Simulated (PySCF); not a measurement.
# From one method to the next for ZnI

Aim: see what other levels and later steps give for ZnI.

Computed with PySCF 2.14.0. Level: method and basis as typed in the scripts.

5 further runs of the same task are left out: 3 for a known fault of the program, 2 that didn't finish.

## Step 1: Where the work starts

ZnI: 2 atoms, charge 0, spin multiplicity 2.

Bond lengths: Zn1–I2 2.325 Å.

## Step 2: Base script

File input.py:

```python
from pyscf import gto, scf, mp

mol = gto.M(
    atom='Zn 0 0 0; I 0 0 2.325',
    basis='def2-svp',
    ecp={'I': 'def2-svp'},
    charge=0,
    spin=1,
    verbose=4,
)
mf = scf.UHF(mol)
mf.kernel()
mp.MP2(mf, frozen=9).kernel()
mf.dip_moment()
print('orbital energies (hartree):', [e[max(0, n-3):n+3].round(4) for e, n in zip(mf.mo_energy, mol.nelec)])
```

Launch:

```sh
python input.py
```

Log:

```text
PySCF version 2.14.0

[INPUT] verbose = 4
[INPUT] num. atoms = 2
[INPUT] num. electrons = 55
[INPUT] charge = 0
[INPUT] spin (= nelec alpha-beta = 2S) = 1
[INPUT] symmetry False subgroup None
[INPUT] Mole.unit = angstrom
[INPUT] Symbol           X                Y                Z      unit          X                Y                Z       unit  Magmom
[INPUT]  1 Zn     0.000000000000   0.000000000000   0.000000000000 AA    0.000000000000   0.000000000000   0.000000000000 Bohr   0.0
[INPUT]  2 I      0.000000000000   0.000000000000   2.325000000000 AA    0.000000000000   0.000000000000   4.393613239614 Bohr   0.0

nuclear repulsion = 170.702326103226
number of shells = 21
number of NR pGTOs = 134
number of NR cGTOs = 57
basis = def2-svp
ecp = {'I': 'def2-svp'}

******** <class 'pyscf.scf.uhf.UHF'> ********
method = UHF
initial guess = minao
damping factor = 0
level_shift factor = 0
DIIS = <class 'pyscf.scf.diis.CDIIS'>
diis_start_cycle = 1
diis_space = 8
diis_damp = 0
SCF conv_tol = 1e-09
SCF conv_tol_grad = None
SCF max_cycles = 50
direct_scf = True
direct_scf_tol = 1e-13
number electrons alpha = 28  beta = 27
Set gradient conv threshold to 3.16228e-05
init E= -2042.09850406703
[... the frontier-level lines of each cycle are left out ...]

cycle= 1 E= -2073.16145118771  delta_E= -31.1  |g|= 1.57  |ddm|= 5.46
cycle= 2 E= -2073.91845660471  delta_E= -0.757  |g|= 0.812  |ddm|=  3.8
cycle= 3 E= -2074.2297211833  delta_E= -0.311  |g|= 0.126  |ddm|= 1.16
cycle= 4 E= -2074.24179676279  delta_E= -0.0121  |g|= 0.0581  |ddm|= 0.248
cycle= 5 E= -2074.24417106103  delta_E= -0.00237  |g|= 0.0193  |ddm|= 0.0935
cycle= 6 E= -2074.24493502009  delta_E= -0.000764  |g|= 0.00567  |ddm|= 0.0829
cycle= 7 E= -2074.24500671332  delta_E= -7.17e-05  |g|= 0.00178  |ddm|= 0.0285
cycle= 8 E= -2074.24501366887  delta_E= -6.96e-06  |g|= 0.000819  |ddm|= 0.00752
cycle= 9 E= -2074.24501561201  delta_E= -1.94e-06  |g|= 0.000274  |ddm|= 0.00467
cycle= 10 E= -2074.24501585996  delta_E= -2.48e-07  |g|= 8.32e-05  |ddm|= 0.00163
cycle= 11 E= -2074.24501588144  delta_E= -2.15e-08  |g|= 2.66e-05  |ddm|= 0.000445
cycle= 12 E= -2074.24501588324  delta_E= -1.8e-09  |g|= 8.44e-06  |ddm|= 0.000126
cycle= 13 E= -2074.2450158834  delta_E= -1.57e-10  |g|= 2.67e-06  |ddm|= 4.04e-05
Extra cycle  E= -2074.24501588341  delta_E= -9.09e-12  |g|= 1.47e-06  |ddm|= 6.04e-06
converged SCF energy = -2074.24501588341  <S^2> = 0.7549867  2S+1 = 2.0049805

******** <class 'pyscf.mp.ump2.UMP2'> ********
nocc = (np.int64(19), np.int64(18)), nmo = (48, 48)
frozen orbitals 9
E(UMP2) = -2074.69911553142  E_corr = -0.454099648010808
E(SCS-UMP2) = -2074.64898427965  E_corr = -0.403968396244135
E_corr(same-spin) = -0.162635978502502
E_corr(oppo-spin) = -0.291463669508306
Dipole moment(X, Y, Z, Debye): -0.00000,  0.00000, -2.98871
orbital energies (hartree): [array([-0.3649, -0.3649, -0.2942,  0.1391,  0.1391,  0.1485]), array([-0.4209, -0.3627, -0.3627,  0.0074,  0.1873,  0.189 ])]
```

Wall time 1.3 s (1 thread, shared host).

In short: E(SCF) = -2074.245016 Eh, 13 cycles, E(MP2) − E(SCF) = -0.45410 Eh, ⟨S²⟩ = 0.755, μ = 2.99 D (of the SCF density).

The bond length is a typed value, not an optimised one.

## Step 3: Tpssh (UKS)

Run 1 changes functional: none (Hartree–Fock) → tpssh; SCF type: UHF → UKS; step after the SCF: mp2 → analyze.

input.py: that of step 2 with these lines changed.

```diff
@@ -1,2 +1,2 @@
-from pyscf import gto, scf, mp
+from pyscf import gto, dft
 
@@ -10,5 +10,5 @@
 )
-mf = scf.UHF(mol)
+mf = dft.UKS(mol, xc='tpssh')
 mf.kernel()
-mp.MP2(mf, frozen=9).kernel()
+mf.mulliken_pop()
 mf.dip_moment()
```

Launch:

```sh
python input.py
```

Log:

```text
[... 20 set-up lines left out, the same as in an earlier log ...]
******** <class 'pyscf.dft.uks.UKS'> ********
method = UKS
[... 13 set-up lines left out, the same as in an earlier log ...]
XC library pyscf.dft.libxc version 7.0.0
    S. Lehtola, C. Steigemann, M. J.T. Oliveira, and M. A.L. Marques.,  SoftwareX 7, 1–5 (2018)
XC functionals = tpssh
    V. N. Staroverov, G. E. Scuseria, J. Tao, and J. P. Perdew.,  J. Chem. Phys. 119, 12129 (2003)
radial grids:
    Treutler-Ahlrichs [JCP 102, 346 (1995); DOI:10.1063/1.469408] (M4) radial grids
[... 1 set-up line left out, the same as in an earlier log ...]
becke partition: Becke, JCP 88, 2547 (1988); DOI:10.1063/1.454033
pruning grids: <function nwchem_prune>
grids dens level: 3
symmetrized grids: False
atomic radii adjust function: <function treutler_atomic_radii_adjust>
small_rho_cutoff = 0
[... 1 set-up line left out, the same as in an earlier log ...]
tot grids = 42600
init E= -2045.53445061933
[... the frontier-level lines of each cycle are left out ...]

cycle= 1 E= -2074.6197729956  delta_E= -29.1  |g|= 2.37  |ddm|= 6.17
cycle= 2 E= -2068.93125635962  delta_E= 5.69  |g|=    3  |ddm|= 8.54
cycle= 3 E= -2076.01920097649  delta_E= -7.09  |g|= 1.09  |ddm|= 8.02
cycle= 4 E= -2076.668685052  delta_E= -0.649  |g|= 0.496  |ddm|= 2.23
cycle= 5 E= -2076.70239430837  delta_E= -0.0337  |g|= 0.262  |ddm|= 0.806
cycle= 6 E= -2076.74649474626  delta_E= -0.0441  |g|= 0.0496  |ddm|= 0.47
cycle= 7 E= -2076.74822554717  delta_E= -0.00173  |g|= 0.014  |ddm|= 0.0958
cycle= 8 E= -2076.74837033025  delta_E= -0.000145  |g|= 0.00171  |ddm|= 0.0266
cycle= 9 E= -2076.74837247371  delta_E= -2.14e-06  |g|= 0.000387  |ddm|= 0.0049
cycle= 10 E= -2076.74837257143  delta_E= -9.77e-08  |g|= 8.64e-05  |ddm|= 0.000647
cycle= 11 E= -2076.74837257943  delta_E= -8.01e-09  |g|= 6.12e-06  |ddm|= 0.000216
cycle= 12 E= -2076.74837257946  delta_E= -3e-11  |g|= 7.97e-07  |ddm|= 1.68e-05
Extra cycle  E= -2076.74837257946  delta_E=    0  |g|= 6.46e-07  |ddm|= 2.48e-06
converged SCF energy = -2076.74837257946  <S^2> = 0.75241849  2S+1 = 2.002417
 ** Mulliken pop       alpha | beta **
pop of  0 Zn 1s        0.99999 | 0.99998
pop of  0 Zn 2s        0.99990 | 0.99983
pop of  0 Zn 3s        0.99895 | 0.99783
pop of  0 Zn 4s        0.78940 | 0.34164
pop of  0 Zn 5s        0.18704 | 0.00091
pop of  0 Zn 2px       0.99980 | 0.99980
pop of  0 Zn 2py       0.99980 | 0.99980
pop of  0 Zn 2pz       0.99980 | 0.99976
pop of  0 Zn 3px       0.99924 | 0.99947
pop of  0 Zn 3py       0.99924 | 0.99947
pop of  0 Zn 3pz       0.99962 | 0.99975
pop of  0 Zn 4px       0.04136 | 0.03335
pop of  0 Zn 4py       0.04136 | 0.03335
pop of  0 Zn 4pz       0.24829 | 0.06687
pop of  0 Zn 3dxy      0.80080 | 0.80477
pop of  0 Zn 3dyz      0.79634 | 0.80212
pop of  0 Zn 3dz^2     0.79071 | 0.78869
pop of  0 Zn 3dxz      0.79634 | 0.80212
pop of  0 Zn 3dx2-y2    0.80080 | 0.80477
pop of  0 Zn 4dxy      0.19910 | 0.19514
pop of  0 Zn 4dyz      0.20191 | 0.19657
pop of  0 Zn 4dz^2     0.20107 | 0.19662
pop of  0 Zn 4dxz      0.20191 | 0.19657
pop of  0 Zn 4dx2-y2    0.19910 | 0.19514
pop of  0 Zn 4f-3      0.00000 | 0.00000
pop of  0 Zn 4f-2      0.00000 | 0.00000
pop of  0 Zn 4f-1      0.00000 | 0.00000
pop of  0 Zn 4f+0      0.00001 | 0.00001
pop of  0 Zn 4f+1      0.00000 | 0.00000
pop of  0 Zn 4f+2      0.00000 | 0.00000
pop of  0 Zn 4f+3      0.00000 | 0.00000
pop of  1 I 4s        0.91411 | 0.91412
pop of  1 I 5s        0.11034 | 0.11008
pop of  1 I 6s        0.65996 | 0.65755
pop of  1 I 7s        0.28159 | 0.29107
pop of  1 I 4px       0.48763 | 0.48753
pop of  1 I 4py       0.48763 | 0.48753
pop of  1 I 4pz       0.48785 | 0.49577
pop of  1 I 5px       0.52152 | 0.52168
pop of  1 I 5py       0.52152 | 0.52168
pop of  1 I 5pz       0.52089 | 0.51077
pop of  1 I 6px       0.45645 | 0.45741
pop of  1 I 6py       0.45645 | 0.45741
pop of  1 I 6pz       0.45419 | 0.34119
pop of  1 I 7px       0.49177 | 0.49825
pop of  1 I 7py       0.49177 | 0.49825
pop of  1 I 7pz       0.34681 | 0.27913
pop of  1 I 4dxy      0.97907 | 0.97911
pop of  1 I 4dyz      0.97829 | 0.97868
pop of  1 I 4dz^2     0.97770 | 0.97821
pop of  1 I 4dxz      0.97829 | 0.97868
pop of  1 I 4dx2-y2    0.97907 | 0.97911
pop of  1 I 5dxy      0.02103 | 0.02098
pop of  1 I 5dyz      0.02569 | 0.02514
pop of  1 I 5dz^2     0.03178 | 0.03021
pop of  1 I 5dxz      0.02569 | 0.02514
pop of  1 I 5dx2-y2    0.02103 | 0.02098
In total            28.00000 | 27.00000
 ** Mulliken atomic charges   ( Nelec_alpha | Nelec_beta ) **
charge of  0Zn =      0.25379  (    15.29191     14.45430 )
charge of  1I =     -0.25379  (    12.70809     12.54570 )
Dipole moment(X, Y, Z, Debye): -0.00000,  0.00000, -2.23453
orbital energies (hartree): [array([-0.2562, -0.2562, -0.1963,  0.0028,  0.0028,  0.059 ]), array([-0.3179, -0.2533, -0.2533, -0.1286,  0.0332,  0.0332])]
```

Wall time 7.6 s (1 thread, shared host).

This run: E(SCF) = -2076.748373 Eh, 12 cycles, ⟨S²⟩ = 0.752, μ = 2.23 D.

## Step 4: Population analysis

Run 2 changes step after the SCF: mp2 → analyze.

input.py: that of step 2 with these lines changed.

```diff
@@ -1,2 +1,2 @@
-from pyscf import gto, scf, mp
+from pyscf import gto, scf
 
@@ -12,3 +12,3 @@
 mf.kernel()
-mp.MP2(mf, frozen=9).kernel()
+mf.mulliken_pop()
 mf.dip_moment()
```

Launch:

```sh
python input.py
```

Log:

```text
[... 36 set-up lines left out, the same as in an earlier log ...]
init E= -2042.09850406703
[... the frontier-level lines of each cycle are left out ...]

cycle= 1 E= -2073.16145118771  delta_E= -31.1  |g|= 1.57  |ddm|= 5.46
cycle= 2 E= -2073.91845660471  delta_E= -0.757  |g|= 0.812  |ddm|=  3.8
cycle= 3 E= -2074.2297211833  delta_E= -0.311  |g|= 0.126  |ddm|= 1.16
cycle= 4 E= -2074.24179676279  delta_E= -0.0121  |g|= 0.0581  |ddm|= 0.248
cycle= 5 E= -2074.24417106103  delta_E= -0.00237  |g|= 0.0193  |ddm|= 0.0935
cycle= 6 E= -2074.24493502009  delta_E= -0.000764  |g|= 0.00567  |ddm|= 0.0829
cycle= 7 E= -2074.24500671332  delta_E= -7.17e-05  |g|= 0.00178  |ddm|= 0.0285
cycle= 8 E= -2074.24501366887  delta_E= -6.96e-06  |g|= 0.000819  |ddm|= 0.00752
cycle= 9 E= -2074.24501561201  delta_E= -1.94e-06  |g|= 0.000274  |ddm|= 0.00467
cycle= 10 E= -2074.24501585996  delta_E= -2.48e-07  |g|= 8.32e-05  |ddm|= 0.00163
cycle= 11 E= -2074.24501588144  delta_E= -2.15e-08  |g|= 2.66e-05  |ddm|= 0.000445
cycle= 12 E= -2074.24501588324  delta_E= -1.8e-09  |g|= 8.44e-06  |ddm|= 0.000126
cycle= 13 E= -2074.2450158834  delta_E= -1.57e-10  |g|= 2.67e-06  |ddm|= 4.04e-05
Extra cycle  E= -2074.24501588341  delta_E= -9.09e-12  |g|= 1.47e-06  |ddm|= 6.04e-06
converged SCF energy = -2074.24501588341  <S^2> = 0.7549867  2S+1 = 2.0049805
 ** Mulliken pop       alpha | beta **
pop of  0 Zn 1s        0.99998 | 0.99997
pop of  0 Zn 2s        0.99994 | 0.99990
pop of  0 Zn 3s        0.99899 | 0.99773
pop of  0 Zn 4s        0.66561 | 0.22522
pop of  0 Zn 5s        0.26527 | 0.00171
pop of  0 Zn 2px       0.99983 | 0.99983
pop of  0 Zn 2py       0.99983 | 0.99983
pop of  0 Zn 2pz       0.99983 | 0.99980
pop of  0 Zn 3px       0.99907 | 0.99945
pop of  0 Zn 3py       0.99907 | 0.99945
pop of  0 Zn 3pz       0.99970 | 1.00006
pop of  0 Zn 4px       0.03180 | 0.02386
pop of  0 Zn 4py       0.03180 | 0.02386
pop of  0 Zn 4pz       0.26975 | 0.08464
pop of  0 Zn 3dxy      0.80940 | 0.81335
pop of  0 Zn 3dyz      0.80650 | 0.81285
pop of  0 Zn 3dz^2     0.80235 | 0.80626
pop of  0 Zn 3dxz      0.80650 | 0.81285
pop of  0 Zn 3dx2-y2    0.80940 | 0.81335
pop of  0 Zn 4dxy      0.19055 | 0.18660
pop of  0 Zn 4dyz      0.19300 | 0.18718
pop of  0 Zn 4dz^2     0.19411 | 0.18918
pop of  0 Zn 4dxz      0.19300 | 0.18718
pop of  0 Zn 4dx2-y2    0.19055 | 0.18660
pop of  0 Zn 4f-3      0.00000 | 0.00000
pop of  0 Zn 4f-2      0.00000 | 0.00000
pop of  0 Zn 4f-1      0.00000 | 0.00000
pop of  0 Zn 4f+0      0.00001 | 0.00001
pop of  0 Zn 4f+1      0.00000 | 0.00000
pop of  0 Zn 4f+2      0.00000 | 0.00000
pop of  0 Zn 4f+3      0.00000 | 0.00000
pop of  1 I 4s        0.91320 | 0.91320
pop of  1 I 5s        0.10937 | 0.10902
pop of  1 I 6s        0.59859 | 0.59430
pop of  1 I 7s        0.34454 | 0.35566
pop of  1 I 4px       0.48666 | 0.48658
pop of  1 I 4py       0.48666 | 0.48658
pop of  1 I 4pz       0.48674 | 0.49228
pop of  1 I 5px       0.52279 | 0.52295
pop of  1 I 5py       0.52279 | 0.52295
pop of  1 I 5pz       0.52236 | 0.51537
pop of  1 I 6px       0.44393 | 0.44468
pop of  1 I 6py       0.44393 | 0.44468
pop of  1 I 6pz       0.44547 | 0.36773
pop of  1 I 7px       0.51343 | 0.52011
pop of  1 I 7py       0.51343 | 0.52011
pop of  1 I 7pz       0.37714 | 0.33979
pop of  1 I 4dxy      0.98235 | 0.98239
pop of  1 I 4dyz      0.98164 | 0.98208
pop of  1 I 4dz^2     0.98125 | 0.98189
pop of  1 I 4dxz      0.98164 | 0.98208
pop of  1 I 4dx2-y2    0.98235 | 0.98239
pop of  1 I 5dxy      0.01770 | 0.01766
pop of  1 I 5dyz      0.02133 | 0.02042
pop of  1 I 5dz^2     0.02579 | 0.02628
pop of  1 I 5dxz      0.02133 | 0.02042
pop of  1 I 5dx2-y2    0.01770 | 0.01766
In total            28.00000 | 27.00000
 ** Mulliken atomic charges   ( Nelec_alpha | Nelec_beta ) **
charge of  0Zn =      0.39340  (    15.25586     14.35074 )
charge of  1I =     -0.39340  (    12.74414     12.64926 )
Dipole moment(X, Y, Z, Debye): -0.00000,  0.00000, -2.98871
orbital energies (hartree): [array([-0.3649, -0.3649, -0.2942,  0.1391,  0.1391,  0.1485]), array([-0.4209, -0.3627, -0.3627,  0.0074,  0.1873,  0.189 ])]
```

Run time: 0.99 s. Hardware: 1 thread, shared host.

This run: E(SCF) = -2074.245016 Eh (no change), 13 cycles, ⟨S²⟩ = 0.755, μ = 2.99 D.

## Step 5: Stability test

Run 3 changes step after the SCF: mp2 → stability.

input.py: that of step 2 with these lines changed.

```diff
@@ -1,2 +1,2 @@
-from pyscf import gto, scf, mp
+from pyscf import gto, scf
 
@@ -12,3 +12,3 @@
 mf.kernel()
-mp.MP2(mf, frozen=9).kernel()
+mf.stability(internal=True, external=True)
 mf.dip_moment()
```

Launch:

```sh
python input.py
```

Log:

```text
[... 36 set-up lines left out, the same as in an earlier log ...]
init E= -2042.09850406703
[... the frontier-level lines of each cycle are left out ...]

cycle= 1 E= -2073.16145118771  delta_E= -31.1  |g|= 1.57  |ddm|= 5.46
cycle= 2 E= -2073.91845660471  delta_E= -0.757  |g|= 0.812  |ddm|=  3.8
cycle= 3 E= -2074.2297211833  delta_E= -0.311  |g|= 0.126  |ddm|= 1.16
cycle= 4 E= -2074.24179676279  delta_E= -0.0121  |g|= 0.0581  |ddm|= 0.248
cycle= 5 E= -2074.24417106103  delta_E= -0.00237  |g|= 0.0193  |ddm|= 0.0935
cycle= 6 E= -2074.24493502009  delta_E= -0.000764  |g|= 0.00567  |ddm|= 0.0829
cycle= 7 E= -2074.24500671332  delta_E= -7.17e-05  |g|= 0.00178  |ddm|= 0.0285
cycle= 8 E= -2074.24501366887  delta_E= -6.96e-06  |g|= 0.000819  |ddm|= 0.00752
cycle= 9 E= -2074.24501561201  delta_E= -1.94e-06  |g|= 0.000274  |ddm|= 0.00467
cycle= 10 E= -2074.24501585996  delta_E= -2.48e-07  |g|= 8.32e-05  |ddm|= 0.00163
cycle= 11 E= -2074.24501588144  delta_E= -2.15e-08  |g|= 2.66e-05  |ddm|= 0.000445
cycle= 12 E= -2074.24501588324  delta_E= -1.8e-09  |g|= 8.44e-06  |ddm|= 0.000126
cycle= 13 E= -2074.2450158834  delta_E= -1.57e-10  |g|= 2.67e-06  |ddm|= 4.04e-05
Extra cycle  E= -2074.24501588341  delta_E= -9.09e-12  |g|= 1.47e-06  |ddm|= 6.04e-06
converged SCF energy = -2074.24501588341  <S^2> = 0.7549867  2S+1 = 2.0049805
uhf_internal: lowest eigs of H = [0.30625716 0.30629319 0.36459335]
<class 'pyscf.scf.uhf.UHF'> wavefunction is stable in the internal stability analysis
uhf_real2complex: lowest eigs of H = [0.17890209 0.17890969 0.18461665]
<class 'pyscf.scf.uhf.UHF'> wavefunction is stable in the real -> complex stability analysis
uhf_external: lowest eigs of H = [4.37751565e-06 1.60319115e-01 1.60368300e-01]
<class 'pyscf.scf.uhf.UHF'> wavefunction is stable in the UHF/UKS -> GHF/GKS stability analysis
Dipole moment(X, Y, Z, Debye): -0.00000,  0.00000, -2.98871
orbital energies (hartree): [array([-0.3649, -0.3649, -0.2942,  0.1391,  0.1391,  0.1485]), array([-0.4209, -0.3627, -0.3627,  0.0074,  0.1873,  0.189 ])]
```

Run time: 2.5 s. Hardware: 1 thread, shared host.

Outcome: E(SCF) = -2074.245016 Eh (no change), 13 cycles, ⟨S²⟩ = 0.755, μ = 2.99 D, internal stable; real -> complex stable; UHF/UKS -> GHF/GKS stable.

## Step 6: SCF alone

Run 4 changes step after the SCF: mp2 → none.

input.py: that of step 2 with these lines changed.

```diff
@@ -1,2 +1,2 @@
-from pyscf import gto, scf, mp
+from pyscf import gto, scf
 
@@ -12,3 +12,2 @@
 mf.kernel()
-mp.MP2(mf, frozen=9).kernel()
 mf.dip_moment()
```

Launch:

```sh
python input.py
```

Log:

```text
[... 36 set-up lines left out, the same as in an earlier log ...]
init E= -2042.09850406703
[... the frontier-level lines of each cycle are left out ...]

cycle= 1 E= -2073.16145118771  delta_E= -31.1  |g|= 1.57  |ddm|= 5.46
cycle= 2 E= -2073.91845660471  delta_E= -0.757  |g|= 0.812  |ddm|=  3.8
cycle= 3 E= -2074.2297211833  delta_E= -0.311  |g|= 0.126  |ddm|= 1.16
cycle= 4 E= -2074.24179676279  delta_E= -0.0121  |g|= 0.0581  |ddm|= 0.248
cycle= 5 E= -2074.24417106103  delta_E= -0.00237  |g|= 0.0193  |ddm|= 0.0935
cycle= 6 E= -2074.24493502009  delta_E= -0.000764  |g|= 0.00567  |ddm|= 0.0829
cycle= 7 E= -2074.24500671332  delta_E= -7.17e-05  |g|= 0.00178  |ddm|= 0.0285
cycle= 8 E= -2074.24501366887  delta_E= -6.96e-06  |g|= 0.000819  |ddm|= 0.00752
cycle= 9 E= -2074.24501561201  delta_E= -1.94e-06  |g|= 0.000274  |ddm|= 0.00467
cycle= 10 E= -2074.24501585996  delta_E= -2.48e-07  |g|= 8.32e-05  |ddm|= 0.00163
cycle= 11 E= -2074.24501588144  delta_E= -2.15e-08  |g|= 2.66e-05  |ddm|= 0.000445
cycle= 12 E= -2074.24501588324  delta_E= -1.8e-09  |g|= 8.44e-06  |ddm|= 0.000126
cycle= 13 E= -2074.2450158834  delta_E= -1.57e-10  |g|= 2.67e-06  |ddm|= 4.04e-05
Extra cycle  E= -2074.24501588341  delta_E= -9.09e-12  |g|= 1.47e-06  |ddm|= 6.04e-06
converged SCF energy = -2074.24501588341  <S^2> = 0.7549867  2S+1 = 2.0049805
Dipole moment(X, Y, Z, Debye): -0.00000,  0.00000, -2.98871
orbital energies (hartree): [array([-0.3649, -0.3649, -0.2942,  0.1391,  0.1391,  0.1485]), array([-0.4209, -0.3627, -0.3627,  0.0074,  0.1873,  0.189 ])]
```

Wall time 1 s (1 thread, shared host).

Outcome: E(SCF) = -2074.245016 Eh (no change), 13 cycles, ⟨S²⟩ = 0.755, μ = 2.99 D.

## Step 7: ROHF

Run 5 changes SCF type: UHF → ROHF.

File input.py:

```python
from pyscf import gto, scf, mp

mol = gto.M(
    atom='Zn 0 0 0; I 0 0 2.325',
    basis='def2-svp',
    ecp={'I': 'def2-svp'},
    charge=0,
    spin=1,
    verbose=4,
)
mf = scf.ROHF(mol)
mf.kernel()
mp.MP2(mf, frozen=9).kernel()
mf.dip_moment()
print('orbital energies (hartree):', mf.mo_energy[..., max(0, mol.nelec[1]-3):mol.nelec[0]+3].round(4))
```

Launch:

```sh
python input.py
```

Log (excerpt; [...] marks lines left out):

```text
[lines on the frontier levels of each cycle are left out]
[... 20 set-up lines left out, the same as in an earlier log ...]
******** <class 'pyscf.scf.rohf.ROHF'> ********
method = ROHF
[... 12 set-up lines left out, the same as in an earlier log ...]
num. doubly occ = 27  num. singly occ = 1
[... 1 set-up line left out, the same as in an earlier log ...]
init E= -2042.09850406703
cycle= 1 E= -2073.16145118771  delta_E= -31.1  |g|= 2.18  |ddm|= 5.46
cycle= 2 E= -2073.82124783278  delta_E= -0.66  |g|= 1.19  |ddm|= 3.94
cycle= 3 E= -2074.22036241321  delta_E= -0.399  |g|= 0.234  |ddm|= 1.47
cycle= 4 E= -2074.24015821849  delta_E= -0.0198  |g|= 0.0778  |ddm|= 0.335
cycle= 5 E= -2074.24304822821  delta_E= -0.00289  |g|= 0.0237  |ddm|= 0.123
cycle= 6 E= -2074.24376439158  delta_E= -0.000716  |g|= 0.0066  |ddm|= 0.0801
cycle= 7 E= -2074.24383941007  delta_E= -7.5e-05  |g|= 0.00131  |ddm|= 0.0357
cycle= 8 E= -2074.24384049761  delta_E= -1.09e-06  |g|= 0.000372  |ddm|= 0.00263
cycle= 9 E= -2074.24384057735  delta_E= -7.97e-08  |g|= 6.45e-05  |ddm|= 0.000867
cycle= 10 E= -2074.24384058069  delta_E= -3.34e-09  |g|= 1.69e-05  |ddm|= 0.000165
cycle= 11 E= -2074.24384058088  delta_E= -1.84e-10  |g|= 3.75e-06  |ddm|= 3.7e-05
Extra cycle  E= -2074.24384058089  delta_E= -1.27e-11  |g|= 1.42e-06  |ddm|= 5.74e-06
converged SCF energy = -2074.24384058089

WARN: RMP2 method does not support ROHF method. ROHF object is converted to UHF object and UMP2 method is called.

******** <class 'pyscf.mp.ump2.UMP2'> ********
nocc = (np.int64(19), np.int64(18)), nmo = (48, 48)
frozen orbitals 9
E(UMP2) = -2074.69762099209  E_corr = -0.453780411203788
E(SCS-UMP2) = -2074.64755653534  E_corr = -0.403715954447981
E_corr(same-spin) = -0.162485237303729
E_corr(oppo-spin) = -0.29129517390006
Dipole moment(X, Y, Z, Debye): -0.00000,  0.00000, -3.03833
orbital energies (hartree): [-0.4333 -0.3632 -0.3632 -0.1335  0.161   0.1639  0.1639]
```

It took 1.3 s on 1 thread, shared host.

Result: E(SCF) = -2074.243841 Eh (+0.0320 eV from the base), 11 cycles, E(MP2) − E(SCF) = -0.45378 Eh, μ = 3.04 D (of the SCF density).

On these ROHF orbitals the MP2 class gives a UMP2 expression without the singles term, not ROMP2.

## Step 8: Side by side

| run | E(SCF) (hartree) | from base (eV) | cycles | gap, α spin (eV) | SCF dipole (D) | after the SCF |
| --- | --- | --- | --- | --- | --- | --- |
| base | -2074.245016 | 0 | 13 | 11.79 | 2.99 | MP2 correlation -12.357 eV, core frozen |
| tpssh (UKS) | -2076.748373 | not comparable | 12 | 5.42 | 2.23 | n/a |
| population analysis | -2074.245016 | 0.0000 | 13 | 11.79 | 2.99 | n/a |
| stability test | -2074.245016 | 0.0000 | 13 | 11.79 | 2.99 | stable |
| SCF alone | -2074.245016 | 0.0000 | 13 | 11.79 | 2.99 | n/a |
| ROHF | -2074.243841 | +0.0320 | 11 | n/a | 3.04 | MP2 correlation -12.348 eV, core frozen |

Wall time on 1 thread, shared host, start-up included: base 1.3 s; tpssh (UKS) 7.6 s; population analysis 0.99 s; stability test 2.5 s; SCF alone 1 s; ROHF 1.3 s.

**Reading.** A lower total energy from another functional means nothing by itself. The dearest run is “tpssh (UKS)”, at 7.6 s against 1.3 s.
